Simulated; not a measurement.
# Sc2Si2O7 (Thortveitite): elastic constants, part 3 of 4

The task, for Sc2Si2O7 (Thortveitite): relax the cell, tighten the relaxation for response calculations and compute the elastic constants.

DFT PBEsol, scalar-relativistic, plane waves, PAW.

**4. Full relaxation**

Input file input.yaml:

```yaml
crystal:
  lattice:
    - [3.2408136524, -4.2477929234, 0.0110817305]
    - [3.2408136524, 4.2477929234, 0.0110817305]
    - [-1.0482846054, 0.0, 4.5780304988]
  atoms:
    - { symbol: Sc, position: [0.6903552743, 0.3096447257, 0.5] }
    - { symbol: Sc, position: [0.3096447257, 0.6903552743, 0.5] }
    - { symbol: Si, position: [0.2259395686, 0.2259395686, 0.907110089] }
    - { symbol: Si, position: [0.7740604314, 0.7740604314, 0.092889911] }
    - { symbol: O, position: [0.0, 0.0, 0.0] }
    - { symbol: O, position: [0.3969094417, 0.3969094417, 0.2212861135] }
    - { symbol: O, position: [0.6030905583, 0.6030905583, 0.7787138865] }
    - { symbol: O, position: [0.0776390577, 0.3951028459, 0.7117438926] }
    - { symbol: O, position: [0.6048971541, 0.9223609423, 0.2882561074] }
    - { symbol: O, position: [0.9223609423, 0.6048971541, 0.2882561074] }
    - { symbol: O, position: [0.3951028459, 0.0776390577, 0.7117438926] }
basis:
  ecutwfc: 420
kpoints:
  mp_grid: { grid: [6, 6, 6] }
hamiltonian:
  xc: pbesol
scf:
  occupations: { method: gaussian, width: 0.02 }
output:
  forces: true
  stress: true
  eigenvalues: true
relax:
  adjacent_minimum: "off"
  f_tol: 0.005
  max_steps: 80
  cell: { stress_tol: 0.05 }
```

Command:

```bash
$ dft run input.yaml --threads 4 --pin off --max-ram 10240MiB --backend cpu --events-out ev --progress --plain --runs-dir out
```

Output:

```text
Warning: RAYON_NUM_THREADS=4 ignored (pool sized by the plan → 4); use --threads N
Engine: dft, aarch64-unknown-linux-gnu
Pseudopotentials: kind: paw
Pseudopotential: Sc, paw, valence charge 11, recommended cutoff 420 eV (normal), Sc.paw
Pseudopotential: Si, paw, valence charge 4, recommended cutoff 420 eV (normal), Si.paw
Pseudopotential: O, paw, valence charge 6, recommended cutoff 420 eV (normal), O.paw
Functional definition: PBEsol
  exchange = pbesol_x
  correlation = pbesol_c
Crystal: 11 atoms, lattice volume = 126.144 Å³
Basis set: ecut = 420 eV, 2445 PW (Γ), exchange–correlation on 72×72×64 points (8 copies of the dense FFT grid, shifted against one another)
Bands: 47, of which v1, the nominal top of the filled ones, is band 36 counted from 1 (35 counted from 0)
Symmetry: 4 space group operations
Space group: C2/m (ITA 12), of the structure as read, at distance tolerance 5.0e-5 Å
k-points: 68 of 216
Non-local potential: Sc, projectors of the file, l = 0: 3, l = 1: 2, l = 2: 3, l = 3: 1
Non-local potential: Si, projectors of the file, l = 0: 2, l = 1: 2, l = 2: 2
Non-local potential: O, projectors of the file, l = 0: 2, l = 1: 2, l = 2: 1
PAW form: soft (Blöchl's): semilocal exchange-correlation on the pseudo side does not see the compensation charge
PAW frozen core: Sc, regenerated for the run's functional, and the local potential with it (the file was generated under x = pbe(κ = 0.804, μ = 0.2195149727645171), c = pbe(β = 0.06672455060314922))
PAW frozen core: Si, regenerated for the run's functional, and the local potential with it (the file was generated under x = pbe(κ = 0.804, μ = 0.2195149727645171), c = pbe(β = 0.06672455060314922))
PAW frozen core: O, regenerated for the run's functional, and the local potential with it (the file was generated under x = pbe(κ = 0.804, μ = 0.2195149727645171), c = pbe(β = 0.06672455060314922))
PAW one-centre angular grid: Sc, 590 points (default); XC on 64 Gauss nodes
PAW one-centre angular grid: Si, 110 points (default); XC on 64 Gauss nodes
PAW one-centre angular grid: O, 110 points (default); XC on 64 Gauss nodes
Initial density: superposition of atomic densities (neutral atoms: chi_scale 0, normalization atom), corrected by the library's trained network
Initial wavefunctions: pseudopotential atomic-orbital guess
Functional: x = pbesol(κ = 0.804, μ = 0.12345679012345678), c = pbesol(β = 0.046)
SCF iter   1: F=—  HF=-9409.478307 eV  |F-HF|=—  |Δ(HF+E_count)|=         —  Δρ=1.43e-2  dr2=2.06e-1  ethr=1.77e-3  ⟨swp⟩=7.1  Hψ=14004  notcnv=0  defer=3
preconditioner: auto → Resta (q_TF=auto, 2.485 Å⁻¹)  ε∞=4.0  [insulator: Δε(μ)=4.245 eV  Ē_g=15.856 eV  σ=0.020 eV  W_gap=1.00  n_scr=32 (ndim 8)  ℏωp=27.3 eV  f_vac=0.049  D(μ)=0.00/eV (n_scr^D=0)  ε∞_Penn≈4.0]
SCF iter   2: F=—  HF=-9409.423640 eV  |F-HF|=—  |Δ(HF+E_count)|=   5.47e-2  Δρ=3.13e-3  dr2=8.37e-3  ethr=2.86e-4  ⟨swp⟩=2.0  Hψ=5585  notcnv=0  defer=335
SCF iter   3: F=—  HF=-9409.422135 eV  |F-HF|=—  |Δ(HF+E_count)|=   1.51e-3  Δρ=1.23e-3  dr2=1.40e-3  ethr=1.16e-5  ⟨swp⟩=2.0  Hψ=4679  notcnv=0  defer=335
SCF iter   4: F=—  HF=-9409.422206 eV  |F-HF|=—  |Δ(HF+E_count)|=   7.18e-5  Δρ=4.48e-4  dr2=2.08e-4  ethr=1.95e-6  ⟨swp⟩=2.0  Hψ=5588  notcnv=0  defer=335
SCF iter   5: F=—  HF=-9409.422231 eV  |F-HF|=—  |Δ(HF+E_count)|=   2.45e-5  Δρ=1.47e-4  dr2=2.61e-5  ethr=2.88e-7  ⟨swp⟩=2.0  Hψ=4763  notcnv=0  defer=335
SCF iter   6: F=—  HF=-9409.422079 eV  |F-HF|=—  |Δ(HF+E_count)|=   1.52e-4  Δρ=3.74e-5  dr2=1.69e-6  ethr=3.63e-8  ⟨swp⟩=2.0  Hψ=4312  notcnv=0  defer=335
SCF iter   7: F=—  HF=-9409.422081 eV  |F-HF|=—  |Δ(HF+E_count)|=   2.04e-6  Δρ=3.16e-5  dr2=1.01e-6  ethr=2.35e-9  ⟨swp⟩=2.0  Hψ=4765  notcnv=0  defer=335
SCF iter   8: F=-9409.422081 eV  HF=-9409.422081 eV  |F-HF|=8.96e-9  |Δ(HF+E_count)|=   3.00e-8  Δρ=5.26e-6  dr2=3.43e-8  ethr=1.39e-10  ⟨swp⟩=8.9  Hψ=14968  notcnv=0
SCF 1 converged in 8 iterations: F = -9409.422081 eV  dr2 = 3.43e-8
relax step   1: F+E_penalty+E_count = -9409.42208136 eV  Δ(F+E_penalty+E_count) = +0.000e0 eV  max|allowed force component| = 1.190e-2 eV/Å  Δτ_max = 0.0000 Å  P = -0.208 GPa  Ω = 126.144 Å³  (8 SCF iters, dr2 threshold 1.00e-7 eV, accepted)
Crystal: 11 atoms, lattice volume = 126.029 Å³
Basis set: ecut = 420 eV, 2441 PW (Γ), exchange–correlation on 72×72×64 points (8 copies of the dense FFT grid, shifted against one another)
Initial density: handed on by an earlier stage of this run
Initial wavefunctions: those handed on with the density
iter 1 solved again at ethr=5.86e-8 eV; its pass at ethr=3.10e-3 eV (dr2=4.22e-5 eV) is discarded
SCF iter   1: F=—  HF=-9409.422844 eV  |F-HF|=—  |Δ(HF+E_count)|=         —  Δρ=1.52e-4  dr2=3.74e-5  ethr=5.86e-8  ⟨swp⟩=2.0  Hψ=13967  notcnv=0
preconditioner: auto → Resta (q_TF=auto, 2.485 Å⁻¹)  ε∞=3.9  [insulator: Δε(μ)=4.425 eV  Ē_g=15.956 eV  σ=0.020 eV  W_gap=1.00  n_scr=32 (ndim 8)  ℏωp=27.3 eV  f_vac=0.043  D(μ)=0.00/eV (n_scr^D=0)  ε∞_Penn≈3.9]
SCF iter   2: F=—  HF=-9409.422675 eV  |F-HF|=—  |Δ(HF+E_count)|=   1.69e-4  Δρ=6.15e-5  dr2=6.53e-6  ethr=5.19e-8  ⟨swp⟩=2.0  Hψ=4383  notcnv=0
SCF iter   3: F=—  HF=-9409.422674 eV  |F-HF|=—  |Δ(HF+E_count)|=   1.35e-6  Δρ=2.69e-5  dr2=1.02e-6  ethr=9.06e-9  ⟨swp⟩=2.7  Hψ=5250  notcnv=0
SCF iter   4: F=—  HF=-9409.422673 eV  |F-HF|=—  |Δ(HF+E_count)|=   1.06e-7  Δρ=1.05e-5  dr2=1.45e-7  ethr=1.42e-9  ⟨swp⟩=2.0  Hψ=4673  notcnv=0
SCF iter   5: F=-9409.422674 eV  HF=-9409.422674 eV  |F-HF|=3.65e-9  |Δ(HF+E_count)|=   3.52e-8  Δρ=3.14e-6  dr2=1.23e-8  ethr=1.81e-10  ⟨swp⟩=4.4  Hψ=10058  notcnv=0
SCF 2 converged in 5 iterations: F = -9409.422674 eV  dr2 = 1.23e-8
relax step   2: F+E_penalty+E_count = -9409.42267353 eV  Δ(F+E_penalty+E_count) = -5.922e-4 eV  max|allowed force component| = 8.034e-3 eV/Å  Δτ_max = 0.0006 Å  P = -0.056 GPa  Ω = 126.029 Å³  energy of the carried Pulay correction = +4.894e-4 eV  (5 SCF iters, dr2 threshold 1.30e-7 eV, accepted)
Crystal: 11 atoms, lattice volume = 125.985 Å³
iter 1 solved again at ethr=1.30e-8 eV; its pass at ethr=3.10e-3 eV (dr2=9.35e-6 eV) is discarded
SCF iter   1: F=—  HF=-9409.423041 eV  |F-HF|=—  |Δ(HF+E_count)|=         —  Δρ=1.01e-4  dr2=8.41e-6  ethr=1.30e-8  ⟨swp⟩=2.0  Hψ=13829  notcnv=0
preconditioner: auto → Resta (q_TF=auto, 2.485 Å⁻¹)  ε∞=3.9  [insulator: Δε(μ)=4.428 eV  Ē_g=15.960 eV  σ=0.020 eV  W_gap=1.00  n_scr=32 (ndim 8)  ℏωp=27.3 eV  f_vac=0.043  D(μ)=0.00/eV (n_scr^D=0)  ε∞_Penn≈3.9]
SCF iter   2: F=—  HF=-9409.422878 eV  |F-HF|=—  |Δ(HF+E_count)|=   1.62e-4  Δρ=4.73e-5  dr2=1.65e-6  ethr=1.17e-8  ⟨swp⟩=2.0  Hψ=4625  notcnv=0
SCF iter   3: F=—  HF=-9409.422878 eV  |F-HF|=—  |Δ(HF+E_count)|=   1.34e-7  Δρ=2.03e-5  dr2=4.19e-7  ethr=2.29e-9  ⟨swp⟩=2.0  Hψ=5043  notcnv=0
SCF iter   4: F=—  HF=-9409.422878 eV  |F-HF|=—  |Δ(HF+E_count)|=   2.22e-8  Δρ=4.24e-6  dr2=2.26e-8  ethr=5.83e-10  ⟨swp⟩=2.1  Hψ=4449  notcnv=0
SCF iter   5: F=-9409.422878 eV  HF=-9409.422878 eV  |F-HF|=1.66e-10  |Δ(HF+E_count)|=   8.22e-9  Δρ=2.09e-6  dr2=4.04e-9  ethr=1.75e-11  ⟨swp⟩=4.1  Hψ=10401  notcnv=0
SCF 3 converged in 5 iterations: F = -9409.422878 eV  dr2 = 4.04e-9
relax step   3: F+E_penalty+E_count = -9409.42287828 eV  Δ(F+E_penalty+E_count) = -2.048e-4 eV  max|allowed force component| = 5.159e-3 eV/Å  Δτ_max = 0.0006 Å  P = +0.009 GPa  Ω = 125.985 Å³  energy of the carried Pulay correction = +6.798e-4 eV  (5 SCF iters, dr2 threshold 1.26e-8 eV, accepted)
iter 1 solved again at ethr=6.36e-10 eV; its pass at ethr=3.10e-3 eV (dr2=4.58e-7 eV) is discarded
SCF iter   1: F=—  HF=-9409.423039 eV  |F-HF|=—  |Δ(HF+E_count)|=         —  Δρ=2.24e-5  dr2=4.66e-7  ethr=6.36e-10  ⟨swp⟩=3.0  Hψ=13564  notcnv=0
SCF iter   2: F=—  HF=-9409.422879 eV  |F-HF|=—  |Δ(HF+E_count)|=   1.61e-4  Δρ=1.20e-5  dr2=1.26e-7  ethr=6.36e-10  ⟨swp⟩=2.0  Hψ=4630  notcnv=0
SCF iter   3: F=—  HF=-9409.422879 eV  |F-HF|=—  |Δ(HF+E_count)|=   1.84e-8  Δρ=5.36e-6  dr2=2.98e-8  ethr=1.75e-10  ⟨swp⟩=2.0  Hψ=4624  notcnv=0
SCF iter   4: F=-9409.422879 eV  HF=-9409.422879 eV  |F-HF|=1.18e-10  |Δ(HF+E_count)|=   5.97e-9  Δρ=9.81e-7  dr2=9.69e-10  ethr=2.31e-12  ⟨swp⟩=3.0  Hψ=12429  notcnv=0
SCF 4 converged in 4 iterations: F = -9409.422879 eV  dr2 = 9.69e-10
relax step   4: F+E_penalty+E_count = -9409.42287862 eV  Δ(F+E_penalty+E_count) = -3.381e-7 eV  max|allowed force component| = 2.465e-3 eV/Å  Δτ_max = 0.0002 Å  P = +0.009 GPa  Ω = 125.985 Å³  energy of the carried Pulay correction = +6.774e-4 eV  (4 SCF iters, dr2 threshold 1.66e-9 eV, accepted)
Initial wavefunctions: pseudopotential atomic-orbital guess (no wavefunctions were taken with the density)
iter 1 solved again at ethr=4.57e-7 eV; its pass at ethr=3.10e-3 eV (dr2=3.29e-4 eV) is discarded
SCF iter   1: F=—  HF=-9409.422453 eV  |F-HF|=—  |Δ(HF+E_count)|=         —  Δρ=1.15e-5  dr2=2.76e-8  ethr=4.57e-7  ⟨swp⟩=3.2  Hψ=22204  notcnv=0
eigensolver tolerance schedule: the retry pair's looser diagonalisation over-reported the residual by 11939.77 of it (diagonalisation noise at an unbounded share of the residual, at the tolerance the schedule requests for it); recorded, not acted on — ethr = c·dr2/N_el stays at c = 1.0e-1
SCF iter   2: F=—  HF=-9409.422293 eV  |F-HF|=—  |Δ(HF+E_count)|=   1.60e-4  Δρ=5.26e-6  dr2=9.08e-9  ethr=3.83e-11  ⟨swp⟩=3.1  Hψ=6324  notcnv=0
SCF iter   3: F=—  HF=-9409.422293 eV  |F-HF|=—  |Δ(HF+E_count)|=   6.04e-9  Δρ=2.51e-6  dr2=1.15e-9  ethr=1.26e-11  ⟨swp⟩=2.1  Hψ=4457  notcnv=0
SCF iter   4: F=-9409.422293 eV  HF=-9409.422293 eV  |F-HF|=0.00e0  |Δ(HF+E_count)|=   2.29e-9  Δρ=2.48e-7  dr2=4.54e-11  ethr=1.00e-12  ⟨swp⟩=3.3  Hψ=12648  notcnv=0
SCF 5 converged in 4 iterations: F = -9409.422293 eV  dr2 = 4.54e-11
relax step   5: F+E_penalty+E_count = -9409.42229343 eV  Δ(F+E_penalty+E_count) = +5.852e-4 eV  max|allowed force component| = 2.445e-3 eV/Å  Δτ_max = 0.0000 Å  P = -0.000 GPa  Ω = 125.985 Å³  stress off target by 1.18e-2 GPa  SCF on the basis re-selected at this cell (its energy is not comparable with the rows above)  (4 SCF iters)
basis re-selected at this cell: Δ(F+E_penalty+E_count) = +5.852e-4 eV, ΔP = -0.010 GPa vs the last step (what re-selecting the basis moved, of the pressure what is left beyond the Pulay correction that the steps carried, after the strain that the cell walked since its last selection, with what the two solves' SCF thresholds leave and, on support functions, any second-order correction that the steps lacked; it is no measure of the basis error at this ecutwfc). This SCF's stress stands 1.18e-2 GPa from its target on what of the cell is left free (relax.cell.stress_tol is 5.00e-2 GPa) and its largest allowed force component is 2.44e-3 eV/Å (relax.f_tol is 5.00e-3 eV/Å): within both
SCF converged after 4 iterations
Free energy (F): -9409.422293 eV
Harris-Foulkes:  -9409.422293 eV  (|F-HF|=0.00e0)
Internal energy: -9409.422293 eV  (E = F + TS)
E sigma→0 (E₀):  -9409.422293 eV
Fermi energy:    8.348528 eV
--- Per-component energies (eV) ---
  E_band       = -409.554982
  E_kinetic    = 1855.427821
  E_local      = -4508.859849  (includes V_loc(G=0)·N_el)
  E_nonlocal   = 544.428650
  E_hartree    = 1601.029238
  E_xc         = -834.332401
  E_vxc        = -1016.284344  (∫ρ·V_xc dr)
  E_paw        = -3929.327827  (= ΣΔE_a)
  E_vpaw       = -486.343549  (= ΣTr[D̂ρ^β])
  E_aug_tail   = 0.017709  (compensation charges beyond the density's cutoff)
  E_ewald      = -4138.373822
  E_core_change = 0.568187  (= ΣΔE_core)
  E_smearing   = -0.000000  (= −TS)
  E_closure    = 0.000000  (closes the sum)
  Σ components = -9409.422293   (vs F -9409.422293, Δ=0.00e0)
--- Forces (eV/Å), atoms counted from 1 ---
  atom   1  Sc     0.00000000    -0.00179348     0.00000000
  atom   2  Sc    -0.00000000     0.00179348     0.00000000
  atom   3  Si     0.00208325     0.00000000     0.00244467
  atom   4  Si    -0.00208325    -0.00000000    -0.00244467
  atom   5  O      0.00000000     0.00000000     0.00000000
  atom   6  O     -0.00012146    -0.00000000    -0.00122787
  atom   7  O      0.00012146     0.00000000     0.00122787
  atom   8  O     -0.00039593     0.00060806    -0.00065007
  atom   9  O      0.00039593     0.00060806     0.00065007
  atom  10  O      0.00039593    -0.00060806     0.00065007
  atom  11  O     -0.00039593    -0.00060806    -0.00065007
  max |Σ_I F_I| component: 2.17e-19 eV/Å
--- Stress (GPa, compression-positive) ---
        0.009754      -0.000000      -0.005460
       -0.000000      -0.008376      -0.000000
       -0.005464      -0.000000      -0.002536
  P = ⅓ Tr σ = -0.0004 GPa (-0.004 kbar)
--- Band table (eV; the first three rows and the last of 68) ---
  k-point 0: bands = ["-40.9777", "-40.9442", "-19.9174", "-19.8837", "-19.8352", "-19.7107", "-19.7012", "-19.6047", "-12.6544", "-11.1746", "-11.0389", "-10.3348", "-10.3203", "-10.3082", "-10.2451", "-1.2806", "0.1287", "1.4214", "1.5085", "2.1446", "2.1739", "2.6045", "2.6599", "2.8914", "3.5603", "3.7006", "3.7295", "4.3630", "4.9045", "4.9418", "5.0092", "5.0903", "5.2061", "5.5483", "5.6305", "6.1346", "11.0479", "11.1746", "11.4592", "11.5630", "11.6689", "11.8222", "12.1929", "12.9950", "12.9975", "13.1533", "13.5795"]
  k-point 1: bands = ["-40.9777", "-40.9442", "-19.9171", "-19.8831", "-19.8390", "-19.7115", "-19.7009", "-19.6046", "-12.5919", "-11.1890", "-10.9959", "-10.4648", "-10.3189", "-10.3103", "-10.2385", "-1.3841", "0.3774", "1.2862", "1.7139", "1.8378", "2.5616", "2.5763", "2.7029", "2.9194", "3.5663", "3.6389", "3.8435", "4.2260", "4.7384", "4.8519", "4.9218", "5.0990", "5.1129", "5.6050", "5.7316", "6.0764", "11.1803", "11.2145", "11.4327", "11.4972", "11.7077", "11.7594", "12.4927", "13.0113", "13.0857", "13.2490", "13.6654"]
  k-point 2: bands = ["-40.9776", "-40.9441", "-19.9166", "-19.8819", "-19.8467", "-19.7130", "-19.7005", "-19.6043", "-12.4477", "-11.2380", "-10.8849", "-10.6437", "-10.3941", "-10.3365", "-10.2291", "-1.5589", "1.0001", "1.1812", "1.6447", "1.9302", "2.2972", "2.8732", "3.0461", "3.1189", "3.4891", "3.5450", "3.9466", "3.9770", "4.1868", "4.4632", "4.8897", "5.1699", "5.1875", "5.5574", "5.9465", "6.0313", "11.2857", "11.2939", "11.4378", "11.4612", "11.6274", "11.7298", "13.0383", "13.1558", "13.3352", "13.5566", "13.8170"]
  k-point 67: bands = ["-40.9621", "-40.9595", "-19.9338", "-19.9083", "-19.7787", "-19.7772", "-19.6880", "-19.5852", "-12.3725", "-11.3225", "-10.8838", "-10.5579", "-10.4644", "-10.2921", "-10.2619", "-1.3242", "0.5206", "0.8799", "1.4944", "1.9791", "2.0818", "2.5453", "2.7928", "3.3151", "3.6455", "3.9147", "4.1255", "4.2239", "4.4358", "4.9513", "4.9614", "5.1621", "5.4488", "5.6438", "5.7608", "5.9471", "10.9010", "11.1106", "11.5824", "11.6860", "11.8114", "11.8932", "12.6990", "12.7599", "12.9884", "13.5720", "15.9766"]
--- Relaxed structure (4 steps of the walk, 4 accepted, 1 SCFs on fresh bases) ---
  F+E_penalty+E_count = -9409.42229343 eV   max|allowed force component| = 2.445e-3 eV/Å   (the final SCF, on the basis selected at the relaxed cell)
  cell:  # Å, volume = 125.9852 Å³
    - [3.2394655515480166, -4.244679992324832, 0.012002166514140388]
    - [3.2394655515480166, 4.244679992324832, 0.012002166514140388]
    - [-1.04654561366755, -1.7573715729670587e-19, 4.577239049003883]
  atoms:
    - { symbol: Sc, position: [0.6904311453648139, 0.309568854635186, 0.4999999999999999] }
    - { symbol: Sc, position: [0.309568854635186, 0.6904311453648139, 0.4999999999999999] }
    - { symbol: Si, position: [0.226087135856881, 0.226087135856881, 0.9072509146878767] }
    - { symbol: Si, position: [0.773912864143119, 0.773912864143119, 0.0927490853121235] }
    - { symbol: O, position: [-7.597376052209543e-22, -7.597376052209543e-22, 3.678091438662499e-24] }
    - { symbol: O, position: [0.3969077070055178, 0.3969077070055178, 0.22141222850317652] }
    - { symbol: O, position: [0.6030922929944822, 0.6030922929944822, 0.7785877714968232] }
    - { symbol: O, position: [0.07759986726128028, 0.3952366003323424, 0.7118565145623896] }
    - { symbol: O, position: [0.6047633996676575, 0.9224001327387196, 0.2881434854376101] }
    - { symbol: O, position: [0.9224001327387196, 0.6047633996676575, 0.2881434854376101] }
    - { symbol: O, position: [0.3952366003323424, 0.07759986726128028, 0.7118565145623896] }
```

Run time: 40 s. Hardware: 4 threads of Arm Neoverse V1, shared host; peak memory 0.59 GiB.

Relaxation path:

```
step  energy from step 1 (eV/cell)  largest force component (eV/Å)  pressure (GPa)  volume (Å³)
   1                        0.0000                          0.0119           -0.21       126.14
   2                       -0.0006                          0.0080           -0.06       126.03
   3                       -0.0008                          0.0052            0.01       125.98
   4                       -0.0008                          0.0025            0.01       125.99
   5                       -0.0002                          0.0024            0.00       125.99
```

Step 1 is the start. Step 5 repeats the geometry before it on a plane-wave basis chosen anew for that cell, so its energy need not be comparable with the rows above.

Lengths and angles in the start's conventional setting:

|  | before | after | change |
| --- | --- | --- | --- |
| a (Å) | 6.482 | 6.479 | 0.0 % |
| b (Å) | 8.496 | 8.489 | -0.1 % |
| c (Å) | 4.697 | 4.695 | 0.0 % |
| β (°) | 102.70 | 102.67 | 0.0 % |
| volume (Å³/atom) | 11.47 | 11.45 | -0.1 % |
| shortest distance (Å) | 1.617 | 1.617 | 0.0 % |
| space group (0.01 Å) | C2/m | C2/m | same |

Forces and stress were held to the start's 4 operations: a distortion of lower symmetry was not tested.

**5. A stricter relaxation**

The response runs start from a cell at rest, found with their own mesh and filling of the bands.

Input file input.yaml:

```yaml
crystal:
  lattice:
    - [3.2394655515, -4.2446799923, 0.0120021665]
    - [3.2394655515, 4.2446799923, 0.0120021665]
    - [-1.0465456137, 0.0, 4.577239049]
  atoms:
    - { symbol: Sc, position: [0.6904311454, 0.3095688546, 0.5] }
    - { symbol: Sc, position: [0.3095688546, 0.6904311454, 0.5] }
    - { symbol: Si, position: [0.2260871359, 0.2260871359, 0.9072509147] }
    - { symbol: Si, position: [0.7739128641, 0.7739128641, 0.0927490853] }
    - { symbol: O, position: [0.0, 0.0, 0.0] }
    - { symbol: O, position: [0.396907707, 0.396907707, 0.2214122285] }
    - { symbol: O, position: [0.603092293, 0.603092293, 0.7785877715] }
    - { symbol: O, position: [0.0775998673, 0.3952366003, 0.7118565146] }
    - { symbol: O, position: [0.6047633997, 0.9224001327, 0.2881434854] }
    - { symbol: O, position: [0.9224001327, 0.6047633997, 0.2881434854] }
    - { symbol: O, position: [0.3952366003, 0.0775998673, 0.7118565146] }
basis:
  ecutwfc: 420
kpoints:
  mp_grid: { grid: [6, 6, 6] }
hamiltonian:
  xc: pbesol
scf:
  occupations: { method: fixed }
output:
  forces: true
  stress: true
  eigenvalues: true
relax:
  adjacent_minimum: "off"
  f_tol: 0.001
  max_steps: 60
  cell: { stress_tol: 0.01 }
```

Command:

```bash
$ dft run input.yaml --threads 4 --pin off --max-ram 10240MiB --backend cpu --events-out ev --progress --plain --runs-dir out
```

Output (excerpt; [...] marks lines left out):

```text
Warning: RAYON_NUM_THREADS=4 ignored (pool sized by the plan → 4); use --threads N
[...]
[... 5 set-up lines as earlier in the session ...]
[...]
Crystal: 11 atoms, lattice volume = 125.985 Å³
[...]
    - { symbol: O, position: [0.3969130282538841, 0.3969130282538841, 0.22142035765960116] }
    - { symbol: O, position: [0.6030869717461159, 0.6030869717461159, 0.7785796423403988] }
    - { symbol: O, position: [0.07759891733631188, 0.3952561675373355, 0.711878027359448] }
    - { symbol: O, position: [0.6047438324626645, 0.922401082663688, 0.28812197264055184] }
    - { symbol: O, position: [0.922401082663688, 0.6047438324626645, 0.28812197264055184] }
    - { symbol: O, position: [0.3952561675373355, 0.07759891733631188, 0.711878027359448] }
```

Run time: 58 s. Hardware: 4 threads of Arm Neoverse V1, shared host; peak memory 0.56 GiB.

The steps of the relaxation:

```
step  E - E(step 1) (eV/cell)  largest force component (eV/Å)  pressure (GPa)  volume (Å³)
   1                   0.0000                          0.0024            0.00       125.99
   2                   0.0000                          0.0021            0.00       125.98
   3                   0.0000                          0.0008            0.00       125.98
   4                   0.0000                          0.0008            0.00       125.98
   5                   0.0000                          0.0013            0.00       125.98
   6                   0.0000                          0.0004            0.00       125.98
   7                   0.0000                          0.0004            0.00       125.98
```

Step 1 is the start. Steps 4, 7 each repeat the geometry before them on a plane-wave basis chosen anew, so the energy can jump there without any move.

Lengths and angles in the start's conventional setting:

|  | before | after | change |
| --- | --- | --- | --- |
| a (Å) | 6.479 | 6.479 | 0.0 % |
| b (Å) | 8.489 | 8.488 | 0.0 % |
| c (Å) | 4.695 | 4.695 | 0.0 % |
| volume (Å³/atom) | 11.45 | 11.45 | 0.0 % |
| shortest distance (Å) | 1.617 | 1.617 | 0.0 % |
| space group (0.01 Å) | C2/m | C2/m | same |

The run keeps the 4 symmetry operations of the start, so it could not have lowered the symmetry.

[end of part 3 of 4]
